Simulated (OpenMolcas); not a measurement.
# Rh⁵⁺ among point charges: CASSCF and CASPT2 levels and susceptibility

Aim: the splitting of the states of Rh⁵⁺ in the field of 6 point charges, its lowest levels with spin-orbit coupling and its magnetic susceptibility.

Program: OpenMolcas 26.06. Level of theory: state-averaged CASSCF and CASPT2, spin-orbit coupling by RASSI with atomic mean-field integrals. These are calculated values, not measurements, unless marked.

## Step 1: The system

- Species: Rh⁵⁺ (rhodium, Z = 45, 40 electrons)
- Basis: ANO-RCC-VDZP [6s5p3d1f], 43 functions
- Scalar Hamiltonian: DKH2, point nucleus
- Inactive shells: 1s 2s 2p 3s 3p 3d 4s 4p
- Active space: 4 electrons in 5 orbitals (4d)
- Some configurations of this space: 4d⁴
- Orbitals: optimised for each spin and parity, averaged over all roots

Outer shells as boxes (Hund's rule):

4d4
```
4d [↑ ][↑ ][↑ ][↑ ][  ]
```

The ion sits among 6 point charges of -1.7 e arranged as a tetragonal octahedron (D4h), 1.89 Å from the ion, with the axial distance 2.306 Å.

The work runs as a chain of OpenMolcas steps in one folder; each step below is one input file. Labels, J, g values, rates, χT and fits are worked out afterwards by a script from the matrices that RASSI stores. The input lists half of the charges; inversion (Group=XYZ) makes the rest.

## Step 2: One- and two-electron integrals

a.inp

```
&GATEWAY
Coord
1

Rh 0.0 0.0 0.0
Basis=ANO-RCC-VDZP
Group=XYZ
NoMove
AngMom=0.0 0.0 0.0
AMFI
XField
3 Angstrom 0
1.890000 0.000000 0.000000 -1.700000
0.000000 1.890000 0.000000 -1.700000
0.000000 0.000000 2.305800 -1.700000
&SEWARD
```

Command:

```sh
OMP_NUM_THREADS=1 MOLCAS_MEM=1689 MOLCAS_PROJECT=a pymolcas a.inp > a.log
```

Output:

```text
Basis set label: RH.ANO-RCC...6S5P3D1F.

      Electronic valence basis set:
      ------------------
      Associated Effective Charge  45.000000 au
      Associated Actual Charge     45.000000 au
      Nuclear Model: Point charge

      Shell  nPrim  nBasis  Cartesian Spherical Contaminant
         s      21       6        X
         p      18       5        X
         d      13       3                 X
         f       6       1                 X
                  Relativistic Douglas-Kroll-Hess integrals:
                    - DKH order of Hamiltonian: 2
                    - DKH order of Properties : 0
                  Atomic mean-field integrals
```

## Step 3: CASSCF: quintets of even parity, 5 roots

a.inp

```
&RASSCF
FileOrb=start.orb
Symmetry=1
Spin=5
nActEl=4 0 0
Inactive=9 9
Ras2=5 0
CIRoot=5 5 1
SDav=5
CIMx=300
Iter=120 100
PrWF=0.3
OrbListing=Nothing
MaxOrb=0
>>> COPY $Project.JobIph JOB001
```

start.orb holds the contracted functions of the basis, ordered by shell, or the orbitals of the step before.

Output (excerpt; [...] marks lines left out):

```text
[...]
      Number of active orbitals                  5
[...]
      Spin quantum number                      2.0
[...]
      Active orbitals                            5   0
[...]
      Number of CSFs                             5
      Number of root(s) required                 5
[...]
      Convergence after  7 iterations
[...]
      Natural orbitals and occupation numbers for root  1
      sym 1:  -0.000000   1.000000   1.000000   1.000000   1.000000
      Natural orbitals and occupation numbers for root  2
      sym 1:   0.000000   1.000000   1.000000   1.000000   1.000000
      Natural orbitals and occupation numbers for root  3
      sym 1:   1.000000   1.000000  -0.000000   1.000000   1.000000
::    RASSCF root number  1 Total energy:  -4788.09004935
::    RASSCF root number  2 Total energy:  -4788.06341781
::    RASSCF root number  3 Total energy:  -4788.05294432
::    RASSCF root number  4 Total energy:  -4788.04385333
::    RASSCF root number  5 Total energy:  -4788.04385333
```

## Step 4: Reference wave functions, triplets of even parity, 45 roots

a.inp

```
&RASSCF
FileOrb=start.orb
Symmetry=1
Spin=3
nActEl=4 0 0
Inactive=9 9
Ras2=5 0
CIRoot=45 45 1
SDav=45
CIMx=300
Iter=120 100
PrWF=0.3
OrbListing=Nothing
MaxOrb=0
>>> COPY $Project.JobIph JOB002
```

Command:

```sh
OMP_NUM_THREADS=1 MOLCAS_MEM=1689 MOLCAS_PROJECT=a pymolcas a.inp > a.log
```

Output (excerpt; [...] marks lines left out):

```text
[...]
      Number of active orbitals                  5
[...]
      Spin quantum number                      1.0
[...]
      Active orbitals                            5   0
[...]
      Number of CSFs                            45
      Number of root(s) required                45
[...]
      Convergence after  7 iterations
[...]
      Natural orbitals and occupation numbers for root  1
      sym 1:   0.965937   1.669681   0.043754   1.031732   0.288896
      Natural orbitals and occupation numbers for root  2
      sym 1:   1.031732   1.669681   0.043754   0.965937   0.288896
      Natural orbitals and occupation numbers for root  3
      sym 1:   0.995339   1.210683   0.037887   0.995339   0.760751
::    RASSCF root number  1 Total energy:  -4787.99208591
::    RASSCF root number  2 Total energy:  -4787.99208591
::    RASSCF root number  3 Total energy:  -4787.98650015
[...]
::    RASSCF root number 27 Total energy:  -4787.92725888
::    RASSCF root number 28 Total energy:  -4787.92396796
::    RASSCF root number 29 Total energy:  -4787.91573373
::    RASSCF root number 30 Total energy:  -4787.91573373
```

## Step 5: CASSCF: singlets of even parity, 50 roots

a.inp

```
&RASSCF
FileOrb=start.orb
Symmetry=1
Spin=1
nActEl=4 0 0
Inactive=9 9
Ras2=5 0
CIRoot=50 50 1
SDav=50
CIMx=300
Iter=120 100
PrWF=0.3
OrbListing=Nothing
MaxOrb=0
>>> COPY $Project.JobIph JOB003
```

Output (excerpt; [...] marks lines left out):

```text
[...]
      Number of active orbitals                  5
[...]
      Spin quantum number                      0.0
[...]
      Active orbitals                            5   0
[...]
      Number of CSFs                            50
      Number of root(s) required                50
[...]
      Convergence after  6 iterations
[...]
      Natural orbitals and occupation numbers for root  1
      sym 1:   1.454563   1.454563   0.130024   0.622990   0.337860
      Natural orbitals and occupation numbers for root  2
      sym 1:   1.512177   0.906268   0.046563   0.450094   1.084898
      Natural orbitals and occupation numbers for root  3
      sym 1:   0.906268   1.512177   0.046563   1.084898   0.450094
::    RASSCF root number  1 Total energy:  -4787.94638302
::    RASSCF root number  2 Total energy:  -4787.94508893
::    RASSCF root number  3 Total energy:  -4787.94508893
[...]
::    RASSCF root number 27 Total energy:  -4787.86829434
::    RASSCF root number 28 Total energy:  -4787.86006236
::    RASSCF root number 29 Total energy:  -4787.85883454
::    RASSCF root number 30 Total energy:  -4787.85404686
```

## Step 6: RASSI: spin-orbit coupling between the states

a.inp

```
&RASSI
NrOfJobIphs=3 5 45 50
1 2 3 4 5
1 2 3 4 5 6 7 8 9 10 11 12 13 14 15 16 17 18 19 20 21 22 23 24 25 26 27
28 29 30 31 32 33 34 35 36 37 38 39 40 41 42 43 44 45
1 2 3 4 5 6 7 8 9 10 11 12 13 14 15 16 17 18 19 20 21 22 23 24 25 26 27
28 29 30 31 32 33 34 35 36 37 38 39 40 41 42 43 44 45 46 47 48 49 50
IphNames
JOB001
JOB002
JOB003
EJob
SpinOrbit
DIPRint=1.0
SOCoupling=1000.0
Subsets=2
Property=9
'ANGMOM' 1 'ANGMOM' 2 'ANGMOM' 3 'MLTPL  1' 1 'MLTPL  1' 2 'MLTPL  1' 3
'AMFI' 1 'AMFI' 2 'AMFI' 3
SOProperty=3
'ANGMOM' 1 'ANGMOM' 2 'ANGMOM' 3
```

Output (excerpt; [...] marks lines left out):

```text
SPIN-FREE ENERGIES:
  (Shifted by EMIN (a.u.) =      -4788.0900493534)
 SF State       Relative EMIN(au)   Rel lowest level(eV)    D:o, cm**(-1)      L_eff
     1             0.0000000000        0.0000000000              0.0000         2.0
     2             0.0266315474        0.7246813218           5844.9490         2.0
     3             0.0371050326        1.0096793736           8143.6134         2.0
     4             0.0461960275        1.2570579476          10138.8561         2.0
     5             0.0461960275        1.2570579476          10138.8561         2.0
     6             0.0979634420        2.6657210578          21500.4903         4.4
     7             0.0979634420        2.6657210578          21500.4903         4.4
     8             0.1035491992        2.8177172550          22726.4223         4.6
     9             0.1035688798        2.8182527908          22730.7417         4.7
    10             0.1137539952        3.0954039002          24966.1162         4.6
[...]
Eigenvalues of complex Hamiltonian:
   -----------------------------------
  (Shifted by EMIN (a.u.) =      -4788.0900493534)
 SO State       Relative EMIN(au)   Rel lowest level(eV)    D:o, cm**(-1)     J-value
     1            -0.0049106928        0.0000000000              0.0000         1.4
     2            -0.0047541466        0.0042598375             34.3579         1.4
     3            -0.0026451255        0.0616492261            497.2345         2.0
     4            -0.0026451255        0.0616492261            497.2345         2.0
     5            -0.0018526230        0.0832143174            671.1687         2.2
     6             0.0239481295        0.7852885584           6333.7794         2.0
     7             0.0245212299        0.8008834158           6459.5604         1.8
     8             0.0245212299        0.8008834158           6459.5604         1.8
     9             0.0258852607        0.8380005831           6758.9305         1.2
    10             0.0265062739        0.8548992139           6895.2272         1.5
    11             0.0295481728        0.9376734997           7562.8468         1.8
[...]
```

Time for these steps: 22 s (1 thread of Arm Neoverse V1, shared host).

States without spin-orbit coupling:

| state | degeneracy | E (cm-1) | free-ion L (%) |
| --- | --- | --- | --- |
| 5B1 | 1 | 0 | D (100) |
| 5B2 | 1 | 5845 | D (100) |
| 5A1 | 1 | 8144 | D (100) |
| 5E | 2 | 10139 | D (100) |
| 3E | 2 | 21500 | H (63) |
| 3A2 | 1 | 22726 | H (77) |
| 3B1 | 1 | 22731 | H (78) |
| 3A1 | 1 | 24966 | H (66) |
| 3E | 2 | 26111 | H (57) |
| 3A2 | 1 | 26564 | P (59) |
| 3E | 2 | 27331 | P (45) |
| 3B2 | 1 | 27917 | H (89) |
| 3B1 | 1 | 27942 | F (72) |
| 3A2 | 1 | 28568 | H (74) |
| 3B2 | 1 | 29422 | F (71) |
| 3E | 2 | 29705 | F (40) |
| 3A1 | 1 | 31372 | G (65) |
| 1A1 | 1 | 31531 | I (88) |
| 1E | 2 | 31815 | I (77) |
| 3E | 2 | 32101 | G (53) |
| 3E | 2 | 32370 | F (54) |
| 3B1 | 1 | 32657 | G (58) |
| 1B1 | 1 | 32689 | I (89) |
| 3A1 | 1 | 33459 | G (95) |

With spin-orbit coupling:

```json
{"E (cm-1)": "0.0", "Degeneracy": "1", "Label": "A1", "2S+1": "5", "g": ""}
{"E (cm-1)": "34.4", "Degeneracy": "1", "Label": "A2", "2S+1": "5", "g": ""}
{"E (cm-1)": "497.2", "Degeneracy": "2", "Label": "E", "2S+1": "5", "g": "0.00 0.00 2.74"}
{"E (cm-1)": "671.2", "Degeneracy": "1", "Label": "B1", "2S+1": "5", "g": ""}
{"E (cm-1)": "6334", "Degeneracy": "1", "Label": "B2", "2S+1": "5", "g": ""}
{"E (cm-1)": "6460", "Degeneracy": "2", "Label": "E", "2S+1": "5", "g": "0.00 0.00 4.85"}
{"E (cm-1)": "6759", "Degeneracy": "1", "Label": "A1", "2S+1": "5", "g": ""}
{"E (cm-1)": "6895", "Degeneracy": "1", "Label": "A2", "2S+1": "5", "g": ""}
{"E (cm-1)": "7563", "Degeneracy": "1", "Label": "A1", "2S+1": "5", "g": ""}
{"E (cm-1)": "7690", "Degeneracy": "2", "Label": "E", "2S+1": "5", "g": "0.00 0.00 3.75"}
{"E (cm-1)": "8517", "Degeneracy": "1", "Label": "B1", "2S+1": "5", "g": ""}
{"E (cm-1)": "8567", "Degeneracy": "1", "Label": "B2", "2S+1": "5", "g": ""}
{"E (cm-1)": "10329", "Degeneracy": "2", "Label": "E", "2S+1": "5", "g": "0.00 0.00 5.06"}
{"E (cm-1)": "10542", "Degeneracy": "1", "Label": "A2", "2S+1": "5", "g": ""}
{"E (cm-1)": "11506", "Degeneracy": "1", "Label": "A1", "2S+1": "5", "g": ""}
{"E (cm-1)": "11562", "Degeneracy": "2", "Label": "E", "2S+1": "5", "g": "0.00 0.00 2.51"}
{"E (cm-1)": "11638", "Degeneracy": "1", "Label": "B1", "2S+1": "5", "g": ""}
{"E (cm-1)": "11701", "Degeneracy": "1", "Label": "B2", "2S+1": "5", "g": ""}
{"E (cm-1)": "11753", "Degeneracy": "2", "Label": "E", "2S+1": "5", "g": "0.00 0.00 9.72"}
{"E (cm-1)": "20648", "Degeneracy": "1", "Label": "A1", "2S+1": "3", "g": ""}
{"E (cm-1)": "21687", "Degeneracy": "2", "Label": "E", "2S+1": "3", "g": "0.00 0.00 2.17"}
{"E (cm-1)": "21711", "Degeneracy": "1", "Label": "A2", "2S+1": "3", "g": ""}
{"E (cm-1)": "21846", "Degeneracy": "1", "Label": "B2", "2S+1": "3", "g": ""}
{"E (cm-1)": "22205", "Degeneracy": "1", "Label": "B1", "2S+1": "3", "g": ""}
```

The table of states holds 24 of 76 computed; the rest, higher up, is left out. Principal g values are given for doublets only; a zero marks a field direction without first-order Zeeman splitting.

Powder χT (cm³ K/mol): 0.09 at 2 K, 0.22 at 5 K, 0.44 at 10 K, 0.77 at 20 K, 1.10 at 50 K, 1.29 at 100 K, 1.44 at 150 K, 1.56 at 200 K, 1.67 at 250 K, 1.77 at 300 K.

Orbitals of the lowest block (energies include the constant potential of the surroundings):

| shell | space | energy (hartree) | mean occupation | ⟨r²⟩ (bohr²) |
| --- | --- | --- | --- | --- |
| 1s | inactive | -857.4683 | 2.000 | 0.00140 |
| 2s | inactive | -127.3767 | 2.000 | 0.0236 |
| 2p | inactive | -113.9842 | 6.000 | 0.0187 |
| 3s | inactive | -24.0701 | 2.000 | 0.172 |
| 3p | inactive | -19.5400 | 6.000 | 0.175 |
| 3d | inactive | -12.2724 | 10.000 | 0.162 |
| 4s | inactive | -3.6017 | 2.000 | 1.08 |
| 4p | inactive | -2.1694 | 6.000 | 1.24 |
| 4d | RAS2 |  | 4.000 | 1.82 |

[end of part 1 of 2]
